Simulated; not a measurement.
**CO2: under pressure**

Aim: for CO2, put it under pressure.

Method: DFT PBEsol, scalar-relativistic, plane waves, PAW.

3 further runs of the same task are left out: 3 set aside as unsound or not needed.

### Step 1. The structure to begin with

Symmetry: I-42d, No. 122, tetragonal system. Conventional cell: a = 3.918 Å, b = 3.918 Å, c = 5.936 Å, α = 90.00°, β = 90.00°, γ = 90.00°. Around C (site symmetry -4) lie 4 O at 1.39 Å. Around O (site symmetry 2) lie 2 C at 1.39 Å.

As a file:

```xyz
6
Lattice="-1.9590 1.9590 2.9681 1.9590 -1.9590 2.9681 1.9590 1.9590 -2.9681" Properties=species:S:1:pos:R:3 pbc="T T T"
C     0.0000    0.0000    0.0000
C     0.0000    1.9590    1.4840
O     0.6554    0.9795    0.7420
O    -0.9795    1.3037    2.2261
O     1.3037    0.9795    3.7101
O     2.9385    0.6554   -0.7420
```

This cell was relaxed beforehand with the same method: volume 7.59 Å³/atom, gap on the mesh 7.65 eV.

### Step 2. Relaxing at 5 GPa

What is minimised here is the enthalpy; the energy can go up as the cell is squeezed.

input.yaml reads:

```yaml
crystal:
  lattice:
    - [-1.9590065495, 1.9590065495, 2.9680724203]
    - [1.9590065495, -1.9590065495, 2.9680724203]
    - [1.9590065495, 1.9590065495, -2.9680724203]
  atoms:
    - { symbol: C, position: [0.0, 0.0, 0.0] }
    - { symbol: C, position: [0.75, 0.25, 0.5] }
    - { symbol: O, position: [0.375, 0.2922675111, 0.4172675111] }
    - { symbol: O, position: [0.7077324889, 0.125, 0.0827324889] }
    - { symbol: O, position: [0.875, 0.9577324889, 0.5827324889] }
    - { symbol: O, position: [0.0422675111, 0.625, 0.9172675111] }
basis:
  ecutwfc: 420
kpoints:
  mp_grid: { grid: [8, 8, 8] }
hamiltonian:
  xc: pbesol
scf:
  occupations: { method: fixed }
output:
  forces: true
  stress: true
  eigenvalues: true
relax:
  adjacent_minimum: "off"
  f_tol: 0.001
  max_steps: 60
  cell: { stress_tol: 0.02, p_target: 5.0 }
```

The run is started by

```
dft run input.yaml --threads 4 --pin off --max-ram 10240MiB --backend cpu --events-out ev --progress --plain --runs-dir out
```

What it wrote:

```text
Warning: RAYON_NUM_THREADS=4 ignored (pool sized by the plan → 4); use --threads N
Engine: dft, x86_64-unknown-linux-gnu
Pseudopotentials: kind: paw
Pseudopotential: C, paw, valence charge 4, recommended cutoff 420 eV (normal), C.paw
Pseudopotential: O, paw, valence charge 6, recommended cutoff 420 eV (normal), O.paw
Functional definition: PBEsol
  exchange = pbesol_x
  correlation = pbesol_c
Crystal: 6 atoms, lattice volume = 45.562 Å³
Basis set: ecut = 420 eV, 901 PW (Γ), exchange–correlation on 60×60×60 points (8 copies of the dense FFT grid, shifted against one another)
Bands: 22, of which v1, the nominal top of the filled ones, is band 16 counted from 1 (15 counted from 0)
Symmetry: 8 space group operations
Space group: I-42d (ITA 122), of the structure as read, at distance tolerance 3.6e-5 Å
k-points: 59 of 512 (time reversal used)
Non-local potential: C, projectors of the file, l = 0: 2, l = 1: 2, l = 2: 1
Non-local potential: O, projectors of the file, l = 0: 2, l = 1: 2, l = 2: 1
PAW form: soft (Blöchl's): semilocal exchange-correlation on the pseudo side does not see the compensation charge
PAW frozen core: C, regenerated for the run's functional, and the local potential with it (the file was generated under x = pbe(κ = 0.804, μ = 0.2195149727645171), c = pbe(β = 0.06672455060314922))
PAW frozen core: O, regenerated for the run's functional, and the local potential with it (the file was generated under x = pbe(κ = 0.804, μ = 0.2195149727645171), c = pbe(β = 0.06672455060314922))
PAW one-centre angular grid: C, 110 points (default); XC on 64 Gauss nodes
PAW one-centre angular grid: O, 110 points (default); XC on 64 Gauss nodes
Initial density: superposition of atomic densities (neutral atoms: chi_scale 0, normalization atom), corrected by the library's trained network
Initial wavefunctions: pseudopotential atomic-orbital guess
Functional: x = pbesol(κ = 0.804, μ = 0.12345679012345678), c = pbesol(β = 0.046)
SCF iter   1: F=—  HF=-2732.696019 eV  |F-HF|=—  |Δ(HF+E_count)|=         —  Δρ=1.03e-2  dr2=3.11e-2  ethr=1.77e-3  ⟨swp⟩=5.0  Hψ=4989  notcnv=0  defer=227
preconditioner: auto → none  [insulator: Δε(μ)=7.610 eV  Ē_g=19.183 eV  n_scr=14 (ndim 8)  ℏωp=31.1 eV  f_vac=0.030  ε∞_Penn≈3.6]
SCF iter   2: F=—  HF=-2732.686880 eV  |F-HF|=—  |Δ(HF+E_count)|=   9.14e-3  Δρ=2.71e-3  dr2=1.91e-3  ethr=9.70e-5  ⟨swp⟩=2.8  Hψ=2768  notcnv=0  defer=232
SCF iter   3: F=—  HF=-2732.686833 eV  |F-HF|=—  |Δ(HF+E_count)|=   4.74e-5  Δρ=1.18e-3  dr2=2.93e-4  ethr=5.96e-6  ⟨swp⟩=2.0  Hψ=2124  notcnv=0  defer=232
SCF iter   4: F=—  HF=-2732.686876 eV  |F-HF|=—  |Δ(HF+E_count)|=   4.34e-5  Δρ=4.19e-4  dr2=1.58e-5  ethr=9.14e-7  ⟨swp⟩=2.0  Hψ=1890  notcnv=0  defer=181
SCF iter   5: F=—  HF=-2732.686912 eV  |F-HF|=—  |Δ(HF+E_count)|=   3.63e-5  Δρ=3.68e-5  dr2=1.70e-7  ethr=4.94e-8  ⟨swp⟩=2.5  Hψ=2245  notcnv=0  defer=112
SCF iter   6: F=-2732.686913 eV  HF=-2732.686913 eV  |F-HF|=6.30e-9  |Δ(HF+E_count)|=   3.07e-7  Δρ=5.38e-6  dr2=3.84e-9  ethr=3.13e-10  ⟨swp⟩=10.0  Hψ=6298  notcnv=0
SCF 1 converged in 6 iterations: F = -2732.686913 eV  dr2 = 3.84e-9
relax step   1: F+E_penalty+E_count = -2732.68691272 eV  Δ(F+E_penalty+E_count) = +0.000e0 eV  max|allowed force component| = 1.654e-4 eV/Å  Δτ_max = 0.0000 Å  P = -0.004 GPa  Ω = 45.562 Å³  (6 SCF iters, dr2 threshold 1.00e-7 eV, accepted)
Crystal: 6 atoms, lattice volume = 44.484 Å³
Initial density: handed on by an earlier stage of this run
Initial wavefunctions: those handed on with the density
iter 1 solved again at ethr=1.54e-5 eV; its pass at ethr=3.10e-3 eV (dr2=4.91e-3 eV) is discarded
SCF iter   1: F=—  HF=-2732.683482 eV  |F-HF|=—  |Δ(HF+E_count)|=         —  Δρ=6.03e-3  dr2=4.89e-3  ethr=1.54e-5  ⟨swp⟩=2.6  Hψ=6565  notcnv=0  defer=233
preconditioner: auto → none  [insulator: Δε(μ)=7.668 eV  Ē_g=19.350 eV  n_scr=14 (ndim 8)  ℏωp=31.5 eV  f_vac=0.014  ε∞_Penn≈3.6]
SCF iter   2: F=—  HF=-2732.682578 eV  |F-HF|=—  |Δ(HF+E_count)|=   9.04e-4  Δρ=2.88e-3  dr2=9.23e-4  ethr=1.53e-5  ⟨swp⟩=2.0  Hψ=1311  notcnv=0  defer=233
SCF iter   3: F=—  HF=-2732.682526 eV  |F-HF|=—  |Δ(HF+E_count)|=   5.21e-5  Δρ=2.69e-4  dr2=8.17e-6  ethr=2.88e-6  ⟨swp⟩=2.7  Hψ=2185  notcnv=0  defer=232
SCF iter   4: F=—  HF=-2732.682526 eV  |F-HF|=—  |Δ(HF+E_count)|=   3.98e-7  Δρ=7.74e-5  dr2=1.71e-6  ethr=1.87e-9  ⟨swp⟩=11.2  Hψ=8808  notcnv=0
SCF iter   5: F=-2732.682525 eV  HF=-2732.682525 eV  |F-HF|=2.21e-7  |Δ(HF+E_count)|=   5.17e-7  Δρ=3.15e-5  dr2=2.83e-7  ethr=1.87e-9  ⟨swp⟩=6.0  Hψ=6043  notcnv=0
SCF 2 converged in 5 iterations: F = -2732.682525 eV  dr2 = 2.83e-7
relax step   2: F+E_penalty+E_count = -2732.68252519 eV  Δ(F+E_penalty+E_count) = +4.388e-3 eV  max|allowed force component| = 1.276e-2 eV/Å  Δτ_max = 0.0156 Å  P = +3.996 GPa  Ω = 44.484 Å³  energy of the carried Pulay correction = +8.475e-3 eV  (5 SCF iters, dr2 threshold 6.00e-7 eV, accepted)
Crystal: 6 atoms, lattice volume = 44.181 Å³
iter 1 solved again at ethr=1.49e-6 eV; its pass at ethr=3.10e-3 eV (dr2=4.75e-4 eV) is discarded
SCF iter   1: F=—  HF=-2732.676604 eV  |F-HF|=—  |Δ(HF+E_count)|=         —  Δρ=1.87e-3  dr2=4.40e-4  ethr=1.49e-6  ⟨swp⟩=2.1  Hψ=5771  notcnv=0  defer=229
preconditioner: auto → none  [insulator: Δε(μ)=7.664 eV  Ē_g=19.391 eV  n_scr=14 (ndim 8)  ℏωp=31.6 eV  f_vac=0.013  ε∞_Penn≈3.7]
SCF iter   2: F=—  HF=-2732.676524 eV  |F-HF|=—  |Δ(HF+E_count)|=   7.93e-5  Δρ=8.78e-4  dr2=8.15e-5  ethr=1.38e-6  ⟨swp⟩=1.0  Hψ=1190  notcnv=0  defer=233
SCF iter   3: F=—  HF=-2732.676519 eV  |F-HF|=—  |Δ(HF+E_count)|=   5.92e-6  Δρ=1.66e-4  dr2=6.11e-6  ethr=2.55e-7  ⟨swp⟩=2.6  Hψ=2189  notcnv=0  defer=233
SCF iter   4: F=-2732.676517 eV  HF=-2732.676517 eV  |F-HF|=2.52e-7  |Δ(HF+E_count)|=   1.58e-6  Δρ=4.60e-5  dr2=4.58e-7  ethr=1.87e-9  ⟨swp⟩=8.5  Hψ=8928  notcnv=0
SCF 3 converged in 4 iterations: F = -2732.676517 eV  dr2 = 4.58e-7
relax step   3: F+E_penalty+E_count = -2732.67651672 eV  Δ(F+E_penalty+E_count) = +6.008e-3 eV  max|allowed force component| = 5.261e-3 eV/Å  Δτ_max = 0.0049 Å  P = +5.090 GPa  Ω = 44.181 Å³  energy of the carried Pulay correction = +1.089e-2 eV  (4 SCF iters, dr2 threshold 6.00e-7 eV, accepted)
[... from here on, the SCF cycles and remarks between the steps are left out ...]
relax step   4: F+E_penalty+E_count = -2732.67674485 eV  Δ(F+E_penalty+E_count) = -2.281e-4 eV  max|allowed force component| = 2.404e-3 eV/Å  Δτ_max = 0.0000 Å  P = +5.020 GPa  Ω = 44.191 Å³  energy of the carried Pulay correction = +1.081e-2 eV  (3 SCF iters, dr2 threshold 2.11e-8 eV, accepted)
relax step   5: F+E_penalty+E_count = -2732.67673546 eV  Δ(F+E_penalty+E_count) = +9.395e-6 eV  max|allowed force component| = 6.147e-5 eV/Å  Δτ_max = 0.0001 Å  P = +4.998 GPa  Ω = 44.190 Å³  energy of the carried Pulay correction = +1.081e-2 eV  (4 SCF iters, dr2 threshold 1.11e-9 eV, accepted)
relax step   6: F+E_penalty+E_count = -2732.66755697 eV  Δ(F+E_penalty+E_count) = +9.178e-3 eV  max|allowed force component| = 6.763e-4 eV/Å  Δτ_max = 0.0000 Å  P = +4.652 GPa  Ω = 44.190 Å³  stress off target by 3.88e-1 GPa  SCF on the basis re-selected at this cell (its energy is not comparable with the rows above)  (6 SCF iters)
relax step   7: F+E_penalty+E_count = -2732.66564311 eV  Δ(F+E_penalty+E_count) = +1.914e-3 eV  max|allowed force component| = 1.360e-3 eV/Å  Δτ_max = 0.0014 Å  P = +4.965 GPa  Ω = 44.103 Å³  energy of the carried Pulay correction = +6.831e-4 eV  (3 SCF iters, dr2 threshold 3.77e-7 eV, accepted)
relax step   8: F+E_penalty+E_count = -2732.66541224 eV  Δ(F+E_penalty+E_count) = +2.309e-4 eV  max|allowed force component| = 1.769e-4 eV/Å  Δτ_max = 0.0002 Å  P = +5.000 GPa  Ω = 44.094 Å³  energy of the carried Pulay correction = +7.505e-4 eV  (4 SCF iters, dr2 threshold 8.34e-9 eV, accepted)
relax step   9: F+E_penalty+E_count = -2732.66466610 eV  Δ(F+E_penalty+E_count) = +7.461e-4 eV  max|allowed force component| = 2.033e-4 eV/Å  Δτ_max = 0.0000 Å  P = +4.986 GPa  Ω = 44.094 Å³  stress off target by 2.43e-2 GPa  SCF on the basis re-selected at this cell (its energy is not comparable with the rows above)  (5 SCF iters)
relax step  10: F+E_penalty+E_count = -2732.66454994 eV  Δ(F+E_penalty+E_count) = +1.162e-4 eV  max|allowed force component| = 6.860e-6 eV/Å  Δτ_max = 0.0001 Å  P = +4.999 GPa  Ω = 44.089 Å³  energy of the carried Pulay correction = +3.410e-5 eV  (4 SCF iters, dr2 threshold 1.47e-9 eV, accepted)
iter 1 solved again at ethr=2.78e-8 eV; its pass at ethr=3.10e-3 eV (dr2=8.89e-6 eV) is discarded
SCF iter   1: F=—  HF=-2732.664495 eV  |F-HF|=—  |Δ(HF+E_count)|=         —  Δρ=2.89e-6  dr2=7.93e-10  ethr=2.78e-8  ⟨swp⟩=3.2  Hψ=8895  notcnv=0  defer=233
eigensolver tolerance schedule: the retry pair's looser diagonalisation over-reported the residual by 11211.60 of it (diagonalisation noise at 0.11 of the residual, at the tolerance the schedule requests for it); recorded, not acted on — ethr = c·dr2/N_el stays at c = 1.0e-1
preconditioner: auto → none  [insulator: Δε(μ)=7.664 eV  Ē_g=19.408 eV  n_scr=14 (ndim 8)  ℏωp=31.6 eV  f_vac=0.013  ε∞_Penn≈3.7]
SCF iter   2: F=—  HF=-2732.664501 eV  |F-HF|=—  |Δ(HF+E_count)|=   5.26e-6  Δρ=1.27e-6  dr2=2.14e-10  ethr=2.48e-12  ⟨swp⟩=3.2  Hψ=2804  notcnv=0  defer=122
SCF iter   3: F=—  HF=-2732.664501 eV  |F-HF|=—  |Δ(HF+E_count)|=  1.52e-10  Δρ=7.12e-7  dr2=2.98e-11  ethr=1.00e-12  ⟨swp⟩=2.7  Hψ=2051  notcnv=0  defer=122
SCF iter   4: F=-2732.664501 eV  HF=-2732.664501 eV  |F-HF|=3.64e-12  |Δ(HF+E_count)|=  1.24e-10  Δρ=1.24e-7  dr2=1.50e-12  ethr=1.00e-12  ⟨swp⟩=11.2  Hψ=7044  notcnv=0
SCF 11 converged in 4 iterations: F = -2732.664501 eV  dr2 = 1.50e-12
relax step  11: F+E_penalty+E_count = -2732.66450055 eV  Δ(F+E_penalty+E_count) = +4.939e-5 eV  max|allowed force component| = 1.186e-5 eV/Å  Δτ_max = 0.0000 Å  P = +4.999 GPa  Ω = 44.089 Å³  stress off target by 2.43e-3 GPa  SCF on the basis re-selected at this cell (its energy is not comparable with the rows above)  (4 SCF iters)
basis re-selected at this cell: Δ(F+E_penalty+E_count) = +4.939e-5 eV, ΔP = -0.000 GPa vs the last step (what re-selecting the basis moved, of the pressure what is left beyond the Pulay correction that the steps carried, after the strain that the cell walked since its last selection, with what the two solves' SCF thresholds leave and, on support functions, any second-order correction that the steps lacked; it is no measure of the basis error at this ecutwfc). This SCF's stress stands 2.43e-3 GPa from its target on what of the cell is left free (relax.cell.stress_tol is 2.00e-2 GPa) and its largest allowed force component is 1.19e-5 eV/Å (relax.f_tol is 1.00e-3 eV/Å): within both
SCF converged after 4 iterations
Free energy (F): -2732.664501 eV
Harris-Foulkes:  -2732.664501 eV  (|F-HF|=3.64e-12)
Internal energy: -2732.664501 eV  (E = F + TS)
E sigma→0 (E₀):  -2732.664501 eV
Fermi energy:    5.805567 eV
--- Per-component energies (eV) ---
  E_band       = -94.829096
  E_kinetic    = 884.739071
  E_local      = -1683.106941  (includes V_loc(G=0)·N_el)
  E_nonlocal   = 246.328480
  E_hartree    = 552.508527
  E_xc         = -384.302101
  E_vxc        = -489.449035  (∫ρ·V_xc dr)
  E_paw        = -801.756969  (= ΣΔE_a)
  E_vpaw       = -158.367880  (= ΣTr[D̂ρ^β])
  E_aug_tail   = 0.010148  (compensation charges beyond the density's cutoff)
  E_ewald      = -1547.268067
  E_core_change = 0.183353  (= ΣΔE_core)
  E_smearing   = -0.000000  (= −TS)
  E_closure    = -0.000000  (closes the sum)
  Σ components = -2732.664501   (vs F -2732.664501, Δ=0.00e0)
--- Forces (eV/Å), atoms counted from 1 ---
  atom   1  C     -0.00000000    -0.00000000     0.00000000
  atom   2  C     -0.00000000    -0.00000000     0.00000000
  atom   3  O     -0.00001186     0.00000000    -0.00000000
  atom   4  O      0.00000000     0.00001186    -0.00000000
  atom   5  O      0.00001186     0.00000000     0.00000000
  atom   6  O      0.00000000    -0.00001186     0.00000000
  max |Σ_I F_I| component: 1.46e-16 eV/Å
--- Stress (GPa, compression-positive) ---
        4.997572      -0.000000      -0.000000
       -0.000000       4.997572       0.000000
       -0.000000       0.000000       5.001956
  P = ⅓ Tr σ = 4.9990 GPa (49.990 kbar)
--- Band table (eV; the first three rows and the last of 59) ---
  k-point 0: bands = ["-18.5911", "-13.2165", "-13.2165", "-12.4935", "-8.8296", "-4.1278", "-4.1278", "-2.7771", "1.0485", "1.8527", "3.1464", "4.3941", "4.3941", "4.9702", "4.9702", "5.4301", "13.4692", "15.5031", "15.5031", "15.5843", "18.2091", "19.0669"]
  k-point 1: bands = ["-18.4430", "-13.6004", "-13.2598", "-12.5879", "-8.4617", "-4.3475", "-3.9066", "-2.5731", "0.8689", "2.1446", "3.2844", "4.2914", "4.5293", "4.6535", "4.8644", "5.2361", "13.6960", "15.4959", "15.6300", "15.9346", "18.2137", "18.8571"]
  k-point 2: bands = ["-18.0106", "-14.4604", "-13.3495", "-12.8445", "-7.6305", "-4.8047", "-3.3349", "-2.1781", "0.5140", "2.7203", "3.2372", "3.5808", "4.5671", "4.6378", "4.8928", "5.1133", "14.1045", "15.4437", "16.1476", "16.2690", "18.0435", "18.6837"]
  k-point 58: bands = ["-16.4563", "-16.4563", "-13.5268", "-13.5268", "-4.8160", "-4.8160", "-2.7353", "-2.7353", "2.1933", "2.1933", "2.6543", "2.6543", "2.8651", "2.8651", "5.7628", "5.7628", "14.7775", "14.7775", "16.9076", "16.9076", "17.3927", "17.3927"]
--- Relaxed structure (8 steps of the walk, 8 accepted, 3 SCFs on fresh bases) ---
  F+E_penalty+E_count = -2732.66450055 eV   max|allowed force component| = 1.186e-5 eV/Å   (the final SCF, on the basis selected at the relaxed cell)
  cell:  # Å, volume = 44.0889 Å³
    - [-1.9302290606493102, 1.9302290606493102, 2.958361401495568]
    - [1.9302290606493102, -1.9302290606493102, 2.958361401495568]
    - [1.9302290606493102, 1.9302290606493102, -2.958361401495568]
  atoms:
    - { symbol: C, position: [1.475853051146056e-19, -3.6031568631711696e-23, 1.4754927354597388e-19] }
    - { symbol: C, position: [0.7500000000000002, 0.25, 0.5000000000000001] }
    - { symbol: O, position: [0.375, 0.2979701777699373, 0.4229701777699373] }
    - { symbol: O, position: [0.7020298222300627, 0.125, 0.07702982223006266] }
    - { symbol: O, position: [0.8750000000000002, 0.9520298222300627, 0.5770298222300627] }
    - { symbol: O, position: [0.04797017776993728, 0.625, 0.9229701777699373] }
```

Run time: 16 s. Hardware: 4 threads of Intel Xeon Platinum 8259CL at 2.50GHz (Skylake/Cascade Lake), shared host; peak memory 0.48 GiB.

Step by step:

| step | energy from step 1 (eV/cell) | largest force component (eV/Å) | pressure (GPa) | volume (Å³) |
| --- | --- | --- | --- | --- |
| 1 | 0.0000 | 0.0002 | 0.00 | 45.56 |
| 2 | 0.0044 | 0.0128 | 4.00 | 44.48 |
| 3 | 0.0104 | 0.0053 | 5.09 | 44.18 |
| 4 | 0.0102 | 0.0024 | 5.02 | 44.19 |
| 5 | 0.0102 | 0.0001 | 5.00 | 44.19 |
| 6 | 0.0194 | 0.0007 | 4.65 | 44.19 |
| 7 | 0.0213 | 0.0014 | 4.97 | 44.10 |
| 8 | 0.0215 | 0.0002 | 5.00 | 44.09 |
| 9 | 0.0222 | 0.0002 | 4.99 | 44.09 |
| 10 | 0.0224 | 0.0000 | 5.00 | 44.09 |
| 11 | 0.0224 | 0.0000 | 5.00 | 44.09 |

Step 1 is the start. Steps 6, 9, 11 each repeat the geometry before them on a plane-wave basis chosen anew, so the energy can jump there without any move.

Lengths and angles in the start's conventional setting:

«Before» is this run's own start.

|  | before | after | change |
| --- | --- | --- | --- |
| a (Å) | 3.918 | 3.860 | -1.5 % |
| b (Å) | 3.918 | 3.860 | -1.5 % |
| c (Å) | 5.936 | 5.917 | -0.3 % |
| volume (Å³/atom) | 7.59 | 7.35 | -3.2 % |
| shortest distance (Å) | 1.393 | 1.387 | -0.4 % |
| space group (0.01 Å) | I-42d | I-42d | same |

The run keeps the 8 symmetry operations of the start, so it could not have lowered the symmetry.

[end of part 1 of 4]
